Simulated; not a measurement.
**SnO: B on a O site**

What does B on a O site do to the electrons of SnO? The defect is relaxed in a supercell and its densities are compared with the perfect crystal's.

Method: DFT PBE, scalar-relativistic, plane waves, PAW.

## Step 1: The structure to begin with

The structure is tetragonal, space group P4/nmm (No. 129). The conventional cell has a = 3.799 Å, b = 3.799 Å, c = 4.841 Å, α = 90.00°, β = 90.00°, γ = 90.00°. Sn (site symmetry 4mm) has 4 O at 2.22 Å as nearest neighbours. Around O (site symmetry -4m2) lie 4 Sn at 2.22 Å.

As a file:

```xyz
64
Lattice="-7.5972 -7.5972 0.0000 7.5972 -7.5972 0.0000 0.0000 7.5972 9.6816" Properties=species:S:1:pos:R:3 pbc="T T T"
Sn   -5.6979   -3.7986    5.9876
Sn   -5.6979   -7.5972    1.1468
Sn   -1.8993   -3.7986    5.9876
Sn   -1.8993  -11.3958    1.1468
Sn   -1.8993    0.0000    5.9876
Sn   -1.8993   -7.5972    1.1468
Sn   -1.8993   -7.5972    5.9876
Sn   -1.8993   -3.7986    1.1468
Sn    1.8993  -11.3958    1.1468
Sn    1.8993    0.0000    5.9876
Sn    1.8993   -7.5972    1.1468
Sn    1.8993   -7.5972    5.9876
Sn    1.8993   -3.7986    1.1468
Sn    1.8993   -3.7986    5.9876
Sn    5.6979   -7.5972    1.1468
Sn    5.6979   -3.7986    5.9876
Sn   -3.7986   -5.6979    3.6940
Sn   -3.7986   -1.8993    3.6940
Sn   -3.7986   -1.8993    8.5348
Sn   -3.7986    1.8993    8.5348
Sn    0.0000   -5.6979    8.5348
Sn    0.0000   -1.8993    3.6940
Sn    0.0000   -1.8993    8.5348
Sn    0.0000   -9.4965    3.6940
Sn    0.0000    1.8993    3.6940
Sn    0.0000    1.8993    8.5348
Sn    0.0000   -5.6979    3.6940
Sn    0.0000    5.6979    8.5348
Sn    3.7986   -1.8993    8.5348
Sn    3.7986    1.8993    8.5348
Sn    3.7986   -5.6979    3.6940
Sn    3.7986   -1.8993    3.6940
O     0.0000    0.0000    0.0000
O     0.0000    3.7986    4.8408
O     3.7986    0.0000    4.8408
O    -3.7986   -3.7986    0.0000
O    -3.7986   -3.7986    4.8408
O     3.7986   -3.7986    0.0000
O    -3.7986    0.0000    4.8408
O    -3.7986   -7.5972    0.0000
O     0.0000   -3.7986    4.8408
O     0.0000  -11.3958    0.0000
O     0.0000    0.0000    4.8408
O     0.0000   -7.5972    0.0000
O     0.0000   -7.5972    4.8408
O     0.0000   -3.7986    0.0000
O     3.7986   -7.5972    0.0000
O     3.7986   -3.7986    4.8408
O    -5.6979   -5.6979    0.0000
O     1.8993    1.8993    4.8408
O    -5.6979   -1.8993    4.8408
O     1.8993   -1.8993    0.0000
O    -1.8993   -5.6979    4.8408
O     5.6979   -5.6979    0.0000
O    -1.8993   -1.8993    0.0000
O    -1.8993   -1.8993    4.8408
O    -1.8993   -9.4965    0.0000
O     5.6979   -1.8993    4.8408
O    -1.8993    1.8993    4.8408
O    -1.8993   -5.6979    0.0000
O     1.8993   -1.8993    4.8408
O     1.8993   -9.4965    0.0000
O     1.8993   -5.6979    0.0000
O     1.8993   -5.6979    4.8408
```

The runs take a perfect supercell of 64 atoms; the defect goes to fractional position (0.000, 0.000, 0.000).

## Step 2: The perfect supercell

File input.yaml:

```yaml
crystal:
  lattice:
    - [-7.5972, -7.5972, 0.0]
    - [7.5972, -7.5972, 0.0]
    - [0.0, 7.5972, 9.6816]
  atoms:
    - { symbol: Sn, position: [0.934225, 0.184225, 0.61845] }
    - { symbol: Sn, position: [0.934225, 0.184225, 0.11845] }
    - { symbol: Sn, position: [0.684225, 0.434225, 0.61845] }
    - { symbol: Sn, position: [0.934225, 0.684225, 0.11845] }
    - { symbol: Sn, position: [0.434225, 0.184225, 0.61845] }
    - { symbol: Sn, position: [0.684225, 0.434225, 0.11845] }
    - { symbol: Sn, position: [0.934225, 0.684225, 0.61845] }
    - { symbol: Sn, position: [0.434225, 0.184225, 0.11845] }
    - { symbol: Sn, position: [0.684225, 0.934225, 0.11845] }
    - { symbol: Sn, position: [0.184225, 0.434225, 0.61845] }
    - { symbol: Sn, position: [0.434225, 0.684225, 0.11845] }
    - { symbol: Sn, position: [0.684225, 0.934225, 0.61845] }
    - { symbol: Sn, position: [0.184225, 0.434225, 0.11845] }
    - { symbol: Sn, position: [0.434225, 0.684225, 0.61845] }
    - { symbol: Sn, position: [0.184225, 0.934225, 0.11845] }
    - { symbol: Sn, position: [0.184225, 0.934225, 0.61845] }
    - { symbol: Sn, position: [0.815775, 0.315775, 0.38155] }
    - { symbol: Sn, position: [0.565775, 0.065775, 0.38155] }
    - { symbol: Sn, position: [0.815775, 0.315775, 0.88155] }
    - { symbol: Sn, position: [0.565775, 0.065775, 0.88155] }
    - { symbol: Sn, position: [0.815775, 0.815775, 0.88155] }
    - { symbol: Sn, position: [0.315775, 0.315775, 0.38155] }
    - { symbol: Sn, position: [0.565775, 0.565775, 0.88155] }
    - { symbol: Sn, position: [0.815775, 0.815775, 0.38155] }
    - { symbol: Sn, position: [0.065775, 0.065775, 0.38155] }
    - { symbol: Sn, position: [0.315775, 0.315775, 0.88155] }
    - { symbol: Sn, position: [0.565775, 0.565775, 0.38155] }
    - { symbol: Sn, position: [0.065775, 0.065775, 0.88155] }
    - { symbol: Sn, position: [0.315775, 0.815775, 0.88155] }
    - { symbol: Sn, position: [0.065775, 0.565775, 0.88155] }
    - { symbol: Sn, position: [0.315775, 0.815775, 0.38155] }
    - { symbol: Sn, position: [0.065775, 0.565775, 0.38155] }
    - { symbol: O, position: [0.0, 0.0, 0.0] }
    - { symbol: O, position: [0.0, 0.0, 0.5] }
    - { symbol: O, position: [0.0, 0.5, 0.5] }
    - { symbol: O, position: [0.5, 0.0, 0.0] }
    - { symbol: O, position: [0.75, 0.25, 0.5] }
    - { symbol: O, position: [0.0, 0.5, 0.0] }
    - { symbol: O, position: [0.5, 0.0, 0.5] }
    - { symbol: O, position: [0.75, 0.25, 0.0] }
    - { symbol: O, position: [0.5, 0.5, 0.5] }
    - { symbol: O, position: [0.75, 0.75, 0.0] }
    - { symbol: O, position: [0.25, 0.25, 0.5] }
    - { symbol: O, position: [0.5, 0.5, 0.0] }
    - { symbol: O, position: [0.75, 0.75, 0.5] }
    - { symbol: O, position: [0.25, 0.25, 0.0] }
    - { symbol: O, position: [0.25, 0.75, 0.0] }
    - { symbol: O, position: [0.25, 0.75, 0.5] }
    - { symbol: O, position: [0.75, 0.0, 0.0] }
    - { symbol: O, position: [0.0, 0.25, 0.5] }
    - { symbol: O, position: [0.75, 0.0, 0.5] }
    - { symbol: O, position: [0.0, 0.25, 0.0] }
    - { symbol: O, position: [0.75, 0.5, 0.5] }
    - { symbol: O, position: [0.0, 0.75, 0.0] }
    - { symbol: O, position: [0.25, 0.0, 0.0] }
    - { symbol: O, position: [0.5, 0.25, 0.5] }
    - { symbol: O, position: [0.75, 0.5, 0.0] }
    - { symbol: O, position: [0.0, 0.75, 0.5] }
    - { symbol: O, position: [0.25, 0.0, 0.5] }
    - { symbol: O, position: [0.5, 0.25, 0.0] }
    - { symbol: O, position: [0.25, 0.5, 0.5] }
    - { symbol: O, position: [0.5, 0.75, 0.0] }
    - { symbol: O, position: [0.25, 0.5, 0.0] }
    - { symbol: O, position: [0.5, 0.75, 0.5] }
basis:
  ecutwfc: 420
  fft_grid_basis: typed
kpoints:
  mp_grid: { grid: [1, 1, 1] }
hamiltonian:
  xc: pbe
  pseudopotentials: { kind: paw }
scf:
  occupations: { method: gaussian, width: 0.05 }
output:
  forces: true
  stress: false
  eigenvalues: true
  bader: false
  write_density: true
  volumetric_format: npy
```

The run is started by

```sh
$ dft run input.yaml --threads 8 --pin off --max-ram 16384MiB --backend cpu --events-out ev --progress --plain --runs-dir out
```

Output, shortened:

```text
Warning: RAYON_NUM_THREADS=8 ignored (pool sized by the plan → 8); use --threads N
[...]
Pseudopotentials: kind: paw
Pseudopotential: Sn, paw, valence charge 14, recommended cutoff 420 eV (normal), Sn.paw
Pseudopotential: O, paw, valence charge 6, recommended cutoff 420 eV (normal), O.paw
Functional definition: PBE
[...]
Crystal: 64 atoms, lattice volume = 1117.594 Å³
Basis set: ecut = 420 eV, 21881 PW (Γ), exchange–correlation on 144×144×180 points (8 copies of the dense FFT grid, shifted against one another)
Bands: 384, of which v1, the nominal top of the filled ones, is band 320 counted from 1 (319 counted from 0)
Symmetry: 256 space group operations
[...]
SCF converged after 7 iterations
Free energy (F): -210932.830137 eV
[...]
E sigma→0 (E₀):  -210932.804574 eV
Entropy (-TS):   -0.051125 eV (-0.799 meV/atom)
Fermi energy:    10.100790 eV
[...]
--- Forces (eV/Å), atoms counted from 1 ---
  atom   1  Sn     0.00000000     0.00000000     0.51936012
  atom   2  Sn     0.00000000    -0.00000000     0.51936012
  atom   3  Sn     0.00000000    -0.00000000     0.51936012
  atom   4  Sn     0.00000000    -0.00000000     0.51936012
  atom   5  Sn     0.00000000    -0.00000000     0.51936012
  atom   6  Sn     0.00000000    -0.00000000     0.51936012
  atom   7  Sn     0.00000000    -0.00000000     0.51936012
  atom   8  Sn    -0.00000000     0.00000000     0.51936012
[...]
--- Band table (eV) ---
[...]
```

Run time: 6.5 s. Hardware: 8 threads of Arm Neoverse V1, shared host; peak memory 1.5 GiB.

## Step 3: Relaxing the defect cell


input.yaml: that of step 2 with these lines changed.

```diff
@@ -7,3 +7,3 @@
     - { symbol: Sn, position: [0.934225, 0.184225, 0.61845] }
-    - { symbol: Sn, position: [0.934225, 0.184225, 0.11845] }
+    - { symbol: Sn, position: [0.9322472043, 0.1805361768, 0.1135169797], spin: 0.5 }
     - { symbol: Sn, position: [0.684225, 0.434225, 0.61845] }
@@ -20,3 +20,3 @@
     - { symbol: Sn, position: [0.434225, 0.684225, 0.61845] }
-    - { symbol: Sn, position: [0.184225, 0.934225, 0.11845] }
+    - { symbol: Sn, position: [0.1857859306, 0.9310023627, 0.1196511292], spin: 0.5 }
     - { symbol: Sn, position: [0.184225, 0.934225, 0.61845] }
@@ -26,3 +26,3 @@
     - { symbol: Sn, position: [0.565775, 0.065775, 0.88155] }
-    - { symbol: Sn, position: [0.815775, 0.815775, 0.88155] }
+    - { symbol: Sn, position: [0.8145081289, 0.8129341641, 0.8763997691], spin: 0.5 }
     - { symbol: Sn, position: [0.315775, 0.315775, 0.38155] }
@@ -33,3 +33,3 @@
     - { symbol: Sn, position: [0.565775, 0.565775, 0.38155] }
-    - { symbol: Sn, position: [0.065775, 0.065775, 0.88155] }
+    - { symbol: Sn, position: [0.0725588239, 0.0670308671, 0.8860257791], spin: 0.5 }
     - { symbol: Sn, position: [0.315775, 0.815775, 0.88155] }
@@ -38,3 +38,3 @@
     - { symbol: Sn, position: [0.065775, 0.565775, 0.38155] }
-    - { symbol: O, position: [0.0, 0.0, 0.0] }
+    - { symbol: B, position: [0.0015483816, 0.0009039424, -0.0026767762], spin: 0.5 }
     - { symbol: O, position: [0.0, 0.0, 0.5] }
@@ -54,9 +54,9 @@
     - { symbol: O, position: [0.25, 0.75, 0.5] }
-    - { symbol: O, position: [0.75, 0.0, 0.0] }
+    - { symbol: O, position: [0.750758653, -0.0064643034, -0.0012115356] }
     - { symbol: O, position: [0.0, 0.25, 0.5] }
     - { symbol: O, position: [0.75, 0.0, 0.5] }
-    - { symbol: O, position: [0.0, 0.25, 0.0] }
+    - { symbol: O, position: [0.0040066584, 0.253142719, 0.0056492983] }
     - { symbol: O, position: [0.75, 0.5, 0.5] }
-    - { symbol: O, position: [0.0, 0.75, 0.0] }
-    - { symbol: O, position: [0.25, 0.0, 0.0] }
+    - { symbol: O, position: [-0.0010454152, 0.7552885118, 0.0003942763] }
+    - { symbol: O, position: [0.2475622048, -0.0043930251, -0.0030933067] }
     - { symbol: O, position: [0.5, 0.25, 0.5] }
@@ -70,2 +70,4 @@
     - { symbol: O, position: [0.5, 0.75, 0.5] }
+magnetization:
+  spin_polarized: true
 basis:
@@ -83,5 +85,10 @@
   stress: false
-  eigenvalues: true
+  eigenvalues: false
   bader: false
-  write_density: true
+  write_density: false
   volumetric_format: npy
+  populations: true
+relax:
+  adjacent_minimum: "off"
+  max_steps: 30
+  f_tol: 0.05
```

The run is started by

```sh
$ dft run input.yaml --threads 8 --pin off --max-ram 16384MiB --backend cpu --events-out ev --progress --plain --runs-dir out
```

Output:

```text
settings of this run that can trade accuracy for cost: output.eigenvalues: false. Do not mix this run's numbers with those of runs without the same settings; the input reference describes each key
Warning: RAYON_NUM_THREADS=8 ignored (pool sized by the plan → 8); use --threads N
Engine: dft, aarch64-unknown-linux-gnu
[... 2 set-up lines as earlier in the session ...]
Pseudopotential: B, paw, valence charge 3, recommended cutoff 420 eV (normal), B.paw
[... 2 set-up lines as earlier in the session ...]
  parameter kappa = 0.804
  parameter beta = 0.06672455060314922
  exchange = pbe_x(kappa = kappa, mu = beta*pi^2/3)
  correlation = pbe_c(beta = beta)
Crystal: 64 atoms, lattice volume = 1117.594 Å³
Basis set: ecut = 420 eV, 21881 PW (Γ), exchange–correlation on 144×144×180 points (8 copies of the dense FFT grid, shifted against one another)
Bands: 384, of which v1, the nominal top of the filled ones, is band 319 counted from 1 (318 counted from 0)
Symmetry: 1 space group operations
Space group: P1 (ITA 1), of the structure as read, at distance tolerance 1.0e-4 Å
Magnetic group: BNS 1.1 (UNI 1), of the structure as read, at distance tolerance 1.0e-4 Å
k-points: 1
Non-local potential: Sn, projectors of the file, l = 0: 2, l = 1: 2, l = 2: 2, l = 3: 2
Non-local potential: B, projectors of the file, l = 0: 2, l = 1: 2, l = 2: 1
Non-local potential: O, projectors of the file, l = 0: 2, l = 1: 2, l = 2: 1
PAW form: soft (Blöchl's): semilocal exchange-correlation on the pseudo side does not see the compensation charge
PAW one-centre angular grid: Sn, 590 points (default); XC on 64 Gauss nodes
PAW one-centre angular grid: B, 110 points (default); XC on 64 Gauss nodes
PAW one-centre angular grid: O, 110 points (default); XC on 64 Gauss nodes
Initial density: superposition of atomic densities (chi_scale 0.1, normalization cell, long waves kept (reshape's long-wave potential 0.45 eV rms))
Starting moments: Σ|m| = 2.5 μB on 5 of 64 sites
Initial wavefunctions: pseudopotential atomic-orbital guess
Functional: x = pbe(κ = 0.804, μ = 0.2195149727645171), c = pbe(β = 0.06672455060314922)
SCF iter   1: F=—  HF=-210536.290285 eV  |F-HF|=—  |Δ(HF+E_count)|=         —  Δρ=3.31e-2 (↑2.87e-2 ↓3.31e-2)  dr2=1.03e2  dr2_m=7.03e-1  M=0.221 μB ∫|m|=0.361 μB  β_m=0.30  ethr=3.10e-3  ⟨swp⟩=6.0  Hψ=2962  notcnv=0  defer=32
preconditioner: auto → Resta (q_TF=auto, 2.484 Å⁻¹)  ε∞=3.3  [insulator: Δε(μ)=0.991 eV  Ē_g=18.455 eV  σ=0.050 eV  W_gap=0.62  n_scr=290 (ndim 8)  ℏωp=28.0 eV  f_vac=0.000  D(μ)=36.67/eV (n_scr^D=286)  ε∞_Penn≈3.3]
spin=Collinear: Resta preconditioning applied to the charge; magnetization (m = ρ↑ − ρ↓) channel mixes plain (no charge-response kernel on spin).
SCF iter   2: F=—  HF=-210520.522784 eV  |F-HF|=—  |Δ(HF+E_count)|=    1.58e1  Δρ=1.82e-2 (↑1.65e-2 ↓1.82e-2)  dr2=1.89e1  dr2_m=3.36e-1  M=1.000 μB ∫|m|=1.075 μB  β_m=0.30  ethr=3.10e-3  ⟨swp⟩=3.0  Hψ=1150  notcnv=0  defer=122
preconditioner: auto → Kerker (q_TF=auto, 2.484 Å⁻¹)  [metal: Δε(μ)=0.044 eV  Ē_g=18.401 eV  σ=0.050 eV  W_gap=0.46  n_scr=290 (ndim 8)  ℏωp=28.0 eV  f_vac=0.000  D(μ)=18.65/eV (n_scr^D=96)]
spin=Collinear: Kerker preconditioning applied to the charge; magnetization (m = ρ↑ − ρ↓) channel mixes plain (no charge-response kernel on spin).
SCF iter   3: F=—  HF=-210518.235760 eV  |F-HF|=—  |Δ(HF+E_count)|=    2.29e0  Δρ=1.31e-2 (↑1.31e-2 ↓1.23e-2)  dr2=2.00e1  dr2_m=1.78e-1  M=0.351 μB ∫|m|=0.474 μB  β_m=0.30  ethr=2.97e-3  ⟨swp⟩=2.0  Hψ=892  notcnv=0  defer=122
SCF iter   4: F=—  HF=-210518.476948 eV  |F-HF|=—  |Δ(HF+E_count)|=   2.41e-1  Δρ=1.09e-2 (↑1.09e-2 ↓1.09e-2)  dr2=1.23e1  dr2_m=8.79e-2  M=0.999 μB ∫|m|=1.043 μB  β_m=0.30  ethr=2.97e-3  ⟨swp⟩=3.0  Hψ=909  notcnv=0  defer=119
[... 161 lines left out ...]
    - { symbol: O, position: [0.7505980470383964, 0.7506021584680449, 0.0006030861720527393] }
    - { symbol: O, position: [0.25079011855799643, 0.25069360434782223, 0.5014305564910908] }
    - { symbol: O, position: [0.5004116642012619, 0.49992592210351794, 0.001100865693693465] }
    - { symbol: O, position: [0.750105942131395, 0.7499191851517354, 0.49982493242376974] }
    - { symbol: O, position: [0.2508131128302181, 0.24993520604980132, 0.0011231163394710795] }
    - { symbol: O, position: [0.2481046006409227, 0.7502887205184295, -0.0013862820139317422] }
    - { symbol: O, position: [0.25014875477012566, 0.7498957321841442, 0.4998258070435512] }
    - { symbol: O, position: [0.7409206684662574, -0.0005915040083591997, -0.00013453438362649297] }
    - { symbol: O, position: [0.0024952561405295337, 0.24701448843488133, 0.5070616352208341] }
    - { symbol: O, position: [0.7400703238944417, -0.0023730161780728953, 0.4928359850006617] }
    - { symbol: O, position: [0.0010881826971461232, 0.259087500081607, -0.00011264501818445342] }
    - { symbol: O, position: [0.7531565821577322, 0.49524784912693587, 0.4928492219013655] }
    - { symbol: O, position: [-0.000651694378765774, 0.7406371613133332, -0.00017566267776002986] }
    - { symbol: O, position: [0.2594101280307784, 0.0001837064041251105, -9.911872690913253e-5] }
    - { symbol: O, position: [0.5047170864501098, 0.2599785440988083, 0.5070691954708747] }
    - { symbol: O, position: [0.7489624872893225, 0.4994655406342652, -0.00030581760450311456] }
    - { symbol: O, position: [-0.0023984865091152274, 0.7395973719405068, 0.49223667214139727] }
    - { symbol: O, position: [0.24747853733497074, 0.0025657675985452655, 0.5075440965442336] }
    - { symbol: O, position: [0.5011524226777173, 0.25048615503879074, 0.0005040042993728178] }
    - { symbol: O, position: [0.2604888949178823, 0.5049976809620755, 0.507693445695271] }
    - { symbol: O, position: [0.49977366557507075, 0.7489055029379488, 0.0003975905139737943] }
    - { symbol: O, position: [0.25043968877622896, 0.49990156374175687, -0.0005460583247491725] }
    - { symbol: O, position: [0.4951415939371817, 0.7525782105489265, 0.49222799501509884] }
--- Löwdin populations: 64 sites ---
  site symbol       q [e]    m [muB]
     0     Sn     13.1692     0.0482
     1     Sn     13.2464     0.1544
     2     Sn     13.1688     0.0479
     3     Sn     13.1781     0.0230
     4     Sn     13.1912     0.0207
     5     Sn     13.1765     0.0280
     6     Sn     13.1713     0.0308
     7     Sn     13.1781     0.0230
     8     Sn     13.1780     0.0229
     9     Sn     13.1911     0.0208
    10     Sn     13.1764     0.0279
    11     Sn     13.1713     0.0307
    12     Sn     13.1783     0.0231
    13     Sn     13.1689     0.0469
    14     Sn     13.2455     0.1551
    15     Sn     13.1690     0.0473
    16     Sn     13.1694     0.0471
    17     Sn     13.1694     0.0470
    18     Sn     13.1782     0.0229
    19     Sn     13.1783     0.0228
    20     Sn     13.2451     0.1551
    21     Sn     13.1724     0.0305
    22     Sn     13.1753     0.0278
    23     Sn     13.1903     0.0208
    24     Sn     13.1724     0.0304
    25     Sn     13.1753     0.0277
    26     Sn     13.1903     0.0207
    27     Sn     13.2446     0.1563
    28     Sn     13.1784     0.0230
    29     Sn     13.1783     0.0229
    30     Sn     13.1694     0.0460
    31     Sn     13.1695     0.0461
    32      B      3.6972     0.8740
    33      O      6.7528    -0.0047
    34      O      6.7526    -0.0045
    35      O      6.7449     0.0373
    36      O      6.7421     0.0154
    37      O      6.7449     0.0373
    38      O      6.7526    -0.0045
    39      O      6.7400     0.0053
    40      O      6.7528    -0.0047
    41      O      6.7399     0.0054
    42      O      6.7528    -0.0026
    43      O      6.7476    -0.0044
    44      O      6.7527    -0.0025
    45      O      6.7400     0.0055
    46      O      6.7401     0.0052
    47      O      6.7420     0.0154
    48      O      6.7421     0.0859
    49      O      6.7536     0.0070
    50      O      6.7536     0.0067
    51      O      6.7421     0.0856
    52      O      6.7536     0.0068
    53      O      6.7421     0.0857
    54      O      6.7422     0.0854
    55      O      6.7535     0.0070
    56      O      6.7554     0.0030
    57      O      6.7537     0.0066
    58      O      6.7536     0.0069
    59      O      6.7554     0.0030
    60      O      6.7536     0.0069
    61      O      6.7554     0.0030
    62      O      6.7554     0.0030
    63      O      6.7536     0.0066
  spilling = 0.003409 (of n_electrons = 637.000000)
settings of this run that can trade accuracy for cost: output.eigenvalues: false. Do not mix this run's numbers with those of runs without the same settings; the input reference describes each key
```

Wall time 93 s (8 threads of Arm Neoverse V1, shared host); peak memory 2.5 GiB.

| step | energy from step 1 (eV) | largest force component (eV/Å) |
| --- | --- | --- |
| 1 | 0.000 | 1.556 |
| 2 | -0.499 | 0.848 |
| 3 | -0.965 | 0.096 |
| 4 | -0.869 | 0.381 |
| 5 | -0.960 | 0.352 |
| 6 | -0.978 | 0.021 |

[end of part 1 of 4]
